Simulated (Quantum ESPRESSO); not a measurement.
Here is a Quantum ESPRESSO 7.5 calculation.

File pw.in:

```
&CONTROL
  calculation = 'scf'
  prefix = 'pwscf'
  outdir = './tmp'
  pseudo_dir = './pseudo'
  tprnfor = .true.
  tstress = .true.
  disk_io = 'low'
/
&SYSTEM
  ibrav = 0
  celldm(1) = 8
  nat = 2
  ntyp = 2
  ecutwfc = 56
  ecutrho = 448
  nbnd = 27
  occupations = 'smearing'
  smearing = 'fd'
  degauss = 0.00367493
  nspin = 2
  starting_magnetization(1) = 0.04
  starting_magnetization(2) = 0.1176
/
&ELECTRONS
  conv_thr = 4d-10
  electron_maxstep = 120
  mixing_beta = 0.3
/
ATOMIC_SPECIES
Ir   192.2170 ir_pbesol_v1.2.uspp.F.UPF
Co    58.9332 co_pbesol_v1.2.uspp.F.UPF
CELL_PARAMETERS alat
  0.3127997403130   0.1805950142617   0.9837855567073
 -0.3127997403130   0.1805950142617   0.9837855567073
  0.0000000000000  -0.3611900285470   0.9837855567073
ATOMIC_POSITIONS crystal
Ir     0.5000000000    0.5000000000    0.5000000000
Co     0.0000000000    0.0000000000    0.0000000000
K_POINTS automatic
12 12 12 0 0 0
```

bands.in

```
&CONTROL
  calculation = 'bands'
  prefix = 'pwscf'
  outdir = './tmp'
  pseudo_dir = './pseudo'
  disk_io = 'low'
  verbosity = 'high'
/
&SYSTEM
  ibrav = 0
  celldm(1) = 8
  nat = 2
  ntyp = 2
  ecutwfc = 56
  ecutrho = 448
  nbnd = 27
  occupations = 'smearing'
  smearing = 'fd'
  degauss = 0.00367493
  nspin = 2
  starting_magnetization(1) = 0.04
  starting_magnetization(2) = 0.1176
/
&ELECTRONS
  conv_thr = 1d-08
  electron_maxstep = 120
  mixing_beta = 0.3
  diago_full_acc = .true.
  startingwfc = 'random'
/
ATOMIC_SPECIES
Ir   192.2170 ir_pbesol_v1.2.uspp.F.UPF
Co    58.9332 co_pbesol_v1.2.uspp.F.UPF
CELL_PARAMETERS alat
  0.3127997403130   0.1805950142617   0.9837855567073
 -0.3127997403130   0.1805950142617   0.9837855567073
  0.0000000000000  -0.3611900285470   0.9837855567073
ATOMIC_POSITIONS crystal
Ir     0.5000000000    0.5000000000    0.5000000000
Co     0.0000000000    0.0000000000    0.0000000000
K_POINTS crystal
60
 0.0000000000  0.0000000000  0.0000000000 1
 0.0625000000  0.0000000000  0.0000000000 1
 0.1250000000  0.0000000000  0.0000000000 1
 0.1875000000  0.0000000000  0.0000000000 1
 0.2500000000  0.0000000000  0.0000000000 1
 0.3125000000  0.0000000000  0.0000000000 1
 0.3750000000  0.0000000000  0.0000000000 1
 0.4375000000  0.0000000000  0.0000000000 1
 0.5000000000  0.0000000000  0.0000000000 1
 0.5000000000  0.0378264673 -0.0378264673 1
 0.5000000000  0.0756529345 -0.0756529345 1
 0.5000000000  0.1134794018 -0.1134794018 1
 0.5000000000  0.1513058691 -0.1513058691 1
 0.5000000000  0.1891323364 -0.1891323364 1
 0.8108676636  0.5000000000  0.1891323364 1
 0.7763268121  0.5000000000  0.2236731879 1
 0.7417859606  0.5000000000  0.2582140394 1
 0.7072451091  0.5000000000  0.2927548909 1
 0.6727042576  0.5000000000  0.3272957424 1
 0.6381634061  0.5000000000  0.3618365939 1
 0.6036225545  0.5000000000  0.3963774455 1
 0.5690817030  0.5000000000  0.4309182970 1
 0.5345408515  0.5000000000  0.4654591485 1
 0.5000000000  0.5000000000  0.5000000000 1
 0.3750000000  0.3750000000  0.3750000000 1
 0.2500000000  0.2500000000  0.2500000000 1
 0.1250000000  0.1250000000  0.1250000000 1
 0.0000000000  0.0000000000  0.0000000000 1
 0.0313241971  0.0000000000 -0.0313241971 1
 0.0626483942  0.0000000000 -0.0626483942 1
 0.0939725913  0.0000000000 -0.0939725913 1
 0.1252967884  0.0000000000 -0.1252967884 1
 0.1566209855  0.0000000000 -0.1566209855 1
 0.1879451826  0.0000000000 -0.1879451826 1
 0.2192693798  0.0000000000 -0.2192693798 1
 0.2505935769  0.0000000000 -0.2505935769 1
 0.2819177740  0.0000000000 -0.2819177740 1
 0.3132419711  0.0000000000 -0.3132419711 1
 0.3445661682  0.0000000000 -0.3445661682 1
 0.6554338318  0.3445661682  0.0000000000 1
 0.6243470655  0.3756529345  0.0000000000 1
 0.5932602991  0.4067397009  0.0000000000 1
 0.5621735327  0.4378264673  0.0000000000 1
 0.5310867664  0.4689132336  0.0000000000 1
 0.5000000000  0.5000000000  0.0000000000 1
 0.6554338318  0.6554338318  0.1891323364 1
 0.6398904486  0.6398904486  0.2202191027 1
 0.6243470655  0.6243470655  0.2513058691 1
 0.6088036823  0.6088036823  0.2823926355 1
 0.5932602991  0.5932602991  0.3134794018 1
 0.5777169159  0.5777169159  0.3445661682 1
 0.5621735327  0.5621735327  0.3756529345 1
 0.5466301495  0.5466301495  0.4067397009 1
 0.5310867664  0.5310867664  0.4378264673 1
 0.5155433832  0.5155433832  0.4689132336 1
 0.5000000000  0.5000000000  0.5000000000 1
 0.5000000000  0.0000000000  0.0000000000 1
 0.6036225545  0.1148553894  0.1148553894 1
 0.7072451091  0.2297107788  0.2297107788 1
 0.8108676636  0.3445661682  0.3445661682 1
```

Potentials or basis: GBRV 1.5 PBEsol.

Launch:

```sh
$ OMP_NUM_THREADS=1 mpirun -n 2 pw.x -nk 2 -in pw.in > pw.out
$ OMP_NUM_THREADS=1 mpirun -n 2 pw.x -nk 2 -in bands.in > bands.out
```

Problem. Predict the pressure.

Solution. -4.2 GPa.

Problem. What does it give for the band gap on the k mesh?

Solution. None (metal or under the smearing width).

Problem. Estimate the absolute moment.

Solution. 1.92 μB per cell.

Stress tensor (GPa, compression positive):
```
-4.60  0.00  0.00
 0.00 -4.60  0.00
 0.00  0.00 -3.38
```

Caveat: spin-orbit coupling is left out, which moves the levels of the heavy elements.

Run time: the PBEsol band structure behind this (2 atoms in its input) took 4.9 min of wall time on 2 MPI ranks of Arm Neoverse V2. The host was shared with other jobs, which can slow a run.
